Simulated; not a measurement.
**CH8BNSSi: trial inputs and their diagnosis**

Aim: try 3 inputs for CH8BNSSi as typed, read how each ends, and find what has to change.

Program: an electronic-structure code, Gaussian basis. Level of theory: the settings change from run to run. These are calculated values, not measurements.

### 1 The relaxed structure

An earlier PBE0-D4 in a triple-zeta def2 set relaxation fixed the geometry.

13 atoms, charge 0, spin multiplicity 1.

Atoms are counted from 1 here; the program's logs count them from 0.

Bond lengths: B1–C2 1.554 Å, B1–S3 2.063 Å, B1–H6 1.195 Å, B1–H7 1.203 Å, C2–S3 1.854 Å, C2–H8 1.086 Å, C2–H9 1.087 Å, S3–Si4 2.181 Å, Si4–N5 1.705 Å, Si4–H10 1.480 Å, Si4–H11 1.478 Å, N5–H12 1.007 Å, N5–H13 1.006 Å. Angles: C2–B1–S3 59.7°, C2–B1–H6 120.5°, C2–B1–H7 118.4°, S3–B1–H6 109.2°, S3–B1–H7 108.9°, H6–B1–H7 120.0°, B1–C2–S3 73.9°, B1–C2–H8 121.9°, B1–C2–H9 120.7°, S3–C2–H8 110.9°, S3–C2–H9 107.4°, H8–C2–H9 112.8°, B1–S3–C2 46.4°, B1–S3–Si4 92.3°, C2–S3–Si4 100.4°, S3–Si4–N5 114.5°, S3–Si4–H10 104.2°, S3–Si4–H11 107.0° and more.

### 2 Attempt 1

Contents of in.yaml:

```yaml
crystal:
  periodic: [false, false, false]
  atoms:
    - {symbol: B, position_ang: [-0.969649, 1.092727, 1.407778]}
    - {symbol: C, position_ang: [-0.579316, 1.821963, 0.092650]}
    - {symbol: S, position_ang: [0.874327, 0.763537, 0.543805]}
    - {symbol: Si, position_ang: [0.239986, -1.149569, -0.288201]}
    - {symbol: N, position_ang: [1.360639, -1.860014, -1.358204]}
    - {symbol: H, position_ang: [-0.817591, 1.627993, 2.465718]}
    - {symbol: H, position_ang: [-1.621924, 0.084633, 1.331326]}
    - {symbol: H, position_ang: [-0.988756, 1.528820, -0.870094]}
    - {symbol: H, position_ang: [-0.245402, 2.855955, 0.110273]}
    - {symbol: H, position_ang: [-1.016172, -0.834222, -1.004582]}
    - {symbol: H, position_ang: [0.085805, -2.085310, 0.845450]}
    - {symbol: H, position_ang: [1.586891, -1.446656, -2.247855]}
    - {symbol: H, position_ang: [2.111562, -2.434558, -1.013363]}
basis:
  gaussian: {orbitals: aug-pcseg-2}
magnetization: {spin_polarized: true, initial_magnetization: 2}
hamiltonian: {xc: {name: M06-2X}, pseudopotentials: {relativity: scalar}}
```

Command:

```bash
> dft run in.yaml --threads 4 --pin off --events-out ev --progress --plain --max-ram 10444MiB
```

Standard output:

```text
Error: YAML parse error: error: line 20 column 19: hamiltonian.xc: no functional is named "M06-2X"; the names, which are not case-sensitive, are SVWN5, SPW92, PBE, PBE0, PBEsol, revPBE, revPBE0, RPBE, rPW86-PBE, HSE06, wPBEh, LC-wPBE, HISS, HF, BLYP, B3LYP, B3LYP5, BHLYP, CAM-B3LYP, r2SCAN, r2SCANh, r2SCAN0, r2SCAN50, B97, wB97, wB97X, wB97X-V, B97M-V, wB97M-V, B2PLYP, B2GP-PLYP, PBE0-DH, PBE-QIDH
  --> <input>:20:19
   |
18 |   gaussian: {orbitals: aug-pcseg-2}
19 | magnetization: {spin_polarized: true, initial_magnetization: 2}
20 | hamiltonian: {xc: {name: M06-2X}, pseudopotentials: {relativity: scalar}}
   |                   ^ hamiltonian.xc: no functional is named "M06-2X"; the names, which are not case-sensitive, are SVWN5, SPW92, PBE, PBE0, PBEsol, revPBE, revPBE0, RPBE, rPW86-PBE, HSE06, wPBEh, LC-wPBE, HISS, HF, BLYP, B3LYP, B3LYP5, BHLYP, CAM-B3LYP, r2SCAN, r2SCANh, r2SCAN0, r2SCAN50, B97, wB97, wB97X, wB97X-V, B97M-V, wB97M-V, B2PLYP, B2GP-PLYP, PBE0-DH, PBE-QIDH
```

Run time: 0.05 s. Hardware: 4 threads of Intel Xeon Platinum 8488C, shared host.

What is wrong: The program refused the input. The method's name isn't one that the program takes here. It also asks for charge 0 and multiplicity 3, another species or state than the molecule above. Fix: name a functional that the program knows, and set charge and spin to those of the species named.

### 3 Attempt 2

Contents of in.yaml:

```yaml
crystal:
  periodic: [false, false, false]
  atoms:
    - {symbol: B, position_ang: [-0.882592, 1.275231, 1.413047]}
    - {symbol: C, position_ang: [-0.720604, 1.837836, 0.215939]}
    - {symbol: S, position_ang: [1.015070, 0.727071, 0.345134]}
    - {symbol: Si, position_ang: [0.502239, -1.497447, -0.088102]}
    - {symbol: N, position_ang: [1.152223, -1.949522, -1.331538]}
    - {symbol: H, position_ang: [-0.636046, 1.315229, 2.177689]}
    - {symbol: H, position_ang: [-1.946104, 0.194954, 1.467216]}
    - {symbol: H, position_ang: [-0.562803, 1.656839, -0.752723]}
    - {symbol: H, position_ang: [-0.314040, 3.044301, 0.296273]}
    - {symbol: H, position_ang: [-1.423533, -0.508743, -0.974202]}
    - {symbol: H, position_ang: [-0.039058, -2.022868, 0.851448]}
    - {symbol: H, position_ang: [1.436956, -1.439602, -2.267603]}
    - {symbol: H, position_ang: [2.511979, -2.348073, -1.090370]}
basis:
  gaussian: {orbitals: cc-pVTZ-DK, fitting: {mean_field: def2-universal-jkfit}, nuclear_model: gaussian, point_charges: [{charge: 2.00, position_ang: [7.176, 0.042, -0.640]}]}
magnetization: {spin_polarized: true, initial_magnetization: 2}
hamiltonian: {xc: {name: B3LYP5}}
accuracy: high
relax: {f_tol: 0.0001, max_steps: 1}
output: {forces: true}
```

The command is unchanged.

Standard output:

```text
Functional definition: B3LYP5
  name "B3LYP5"
  cite "Stephens, Devlin, Chabalowski & Frisch, J. Phys. Chem. 98, 11623 (1994) doi:10.1021/j100096a001"
  cite "Becke, Phys. Rev. A 38, 3098 (1988) doi:10.1103/PhysRevA.38.3098"
  cite "Lee, Yang & Parr, Phys. Rev. B 37, 785 (1988) doi:10.1103/PhysRevB.37.785"
  cite "Vosko, Wilk & Nusair, Can. J. Phys. 58, 1200 (1980) doi:10.1139/p80-159"
  parameter a0 = 0.2
  parameter ax = 0.72
  parameter ac = 0.81
  exchange = (1 - a0 - ax)*slater_x + ax*b88_x + a0*exact_x
  correlation = (1 - ac)*vwn5_c + ac*lyp_c
627 factors; integrals over basis functions are off by at most 1.3e0 eV
mean field evaluation 1: about -22055.3836 eV, gradient 6.5e1 eV
mean field evaluation 2: about -21940.9211 eV, gradient 1.2e2 eV
mean field evaluation 4: about -22074.1019 eV, gradient 2.3e1 eV
mean field evaluation 8: about -22077.1254 eV, gradient 7.3e-1 eV
mean field evaluation 16: about -22077.1338 eV, gradient 4.3e-3 eV
mean field evaluation 32: about -22077.1338 eV, gradient 2.4e-7 eV
mean field -22077.13375621 eV, -811.3197011220 hartree, gradient 7.2e-8 eV, S^2 2.008971; 3 other end points of the search recorded, 0 dependent functions left out
the calculation of the forces begins
reference -22077.13380631 eV, -811.3197029632 hartree; 29, 27 occupied and 241, 243 virtual orbitals, 627 factors
relax step   1: F+E_penalty+E_count = -22077.13375621 eV  Δ(F+E_penalty+E_count) = +0.000e0 eV  max|allowed force component| = 2.563e1 eV/Å  Δτ_max = 0.0000 Å  (77 SCF iters, accepted)
Error: geometry relaxation did not converge after 1 steps: max|allowed force component| = 2.56e1 eV/Å (threshold 1.0e-4). Raise `relax.max_steps` over both its present limit and 1, loosen `relax.f_tol`, or start from a geometry closer to equilibrium. Where this run's directory can be resumed (`checkpoint.write`), a resume goes on for up to `relax.max_steps` more
```

It took 13 s on 4 threads of Intel Xeon Platinum 8488C, shared host; peak memory 0.74 GiB.

Diagnosis: The run did not converge. The relaxation is allowed too few steps for its threshold. The start was also shaken off the relaxed geometry, so there is far to go. It also asks for charge 0 and multiplicity 3, another species or state than the molecule above. Its coordinates are also moved off the relaxed structure (shortest distance 0.80 Å, against 1.01 Å), and have to be restored too. To mend it, raise relax.max_steps, and remove the point charge, and set charge and spin to those of the species named.

### 4 Attempt 3

Contents of in.yaml:

```yaml
crystal:
  periodic: [false, false, false]
  atoms:
    - {symbol: B, position_ang: [-2.133227, 2.403999, 3.097111]}
    - {symbol: C, position_ang: [-1.274495, 4.008318, 0.203830]}
    - {symbol: S, position_ang: [1.923519, 1.679781, 1.196372]}
    - {symbol: Si, position_ang: [0.527970, -2.529053, -0.634042]}
    - {symbol: N, position_ang: [2.993405, -4.092031, -2.988050]}
    - {symbol: H, position_ang: [-1.798700, 3.581585, 5.424580]}
    - {symbol: H, position_ang: [-3.568233, 0.186192, 2.928917]}
    - {symbol: H, position_ang: [-2.175262, 3.363405, -1.914206]}
    - {symbol: H, position_ang: [-0.539884, 6.283101, 0.242601]}
    - {symbol: H, position_ang: [-2.235579, -1.835289, -2.210081]}
    - {symbol: H, position_ang: [0.188770, -4.587682, 1.859991]}
    - {symbol: H, position_ang: [3.491159, -3.182644, -4.945281]}
    - {symbol: H, position_ang: [4.645437, -5.356027, -2.229398]}
basis:
  gaussian: {orbitals: cc-pVTZ}
hamiltonian: {xc: {name: HF}, pseudopotentials: {relativity: none}}
correlation: {method: rpa}
scf: {lower_state_search: off}
```

The command is unchanged.

Standard output:

```text
Functional definition: HF
  name "HF"
  cite "Fock, Z. Phys. 61, 126 (1930) doi:10.1007/BF01340294"
  parent pbe
  exchange = exact_x
  correlation = 0
these checks for a lower state are left out or cut short: stability, starts, cluster_reference, orbital_swaps, neighbouring_geometries, increment
1468 factors; integrals over basis functions are off by at most 1.3e-3 eV
mean field evaluation 1: about -21905.2480 eV, gradient 6.2e1 eV
mean field evaluation 2: about -21905.3344 eV, gradient 6.2e1 eV
mean field evaluation 4: about -21901.8538 eV, gradient 5.3e1 eV
mean field evaluation 8: about -21931.6030 eV, gradient 1.2e1 eV
mean field evaluation 16: about -21933.9932 eV, gradient 4.8e-1 eV
mean field evaluation 32: about -21934.0808 eV, gradient 2.8e-6 eV
mean field -21934.08082517 eV, -806.0626028711 hartree, gradient 2.8e-6 eV, S^2 0.000000; 0 other end points of the search recorded, 0 dependent functions left out
13 core orbitals not correlated: weight in the atoms' cores, before any rotation towards them, 1.000 or more for the frozen orbitals, at most 0.000 for the correlated occupied ones
reference -21934.08082517 eV, -806.0626028711 hartree; 15, 15 occupied and 242, 242 virtual orbitals, 1468 factors
Total energy: -21963.91916148 eV, -807.1591415052 hartree
Checks for a lower state left out: stability, starts, cluster_reference, orbital_swaps, neighbouring_geometries, increment
```

It took 3.8 s on 4 threads of Intel Xeon Platinum 8488C, shared host; peak memory 0.44 GiB.

What is wrong: The run converged, but a converged run isn't a right one. The geometry is stretched to more than twice its size. The shortest distance is 2.21 Å (N5–H13), against 1.01 Å in the relaxed molecule. Its energy is no property of the relaxed molecule. Cure: use the relaxed coordinates.

### 5 How the tries ended

| attempt | level | ended | cause | time |
| --- | --- | --- | --- | --- |
| 1 | M06-2X/aug-pcseg-2 | refused | the method's name isn't one that the program takes here | 0.05 s |
| 2 | B3LYP5/cc-pVTZ-DK | not converged | the relaxation is allowed too few steps for its threshold | 13 s |
| 3 | RPA/cc-pVTZ | converged | the geometry is stretched to more than twice its size | 3.8 s |

In words: 1 refused, 1 not converged, 1 converged. A refusal costs next to no computing time. The dangerous case is the input that converges on a wrong geometry, charge, spin, basis or grid: often only a look at the input shows it.
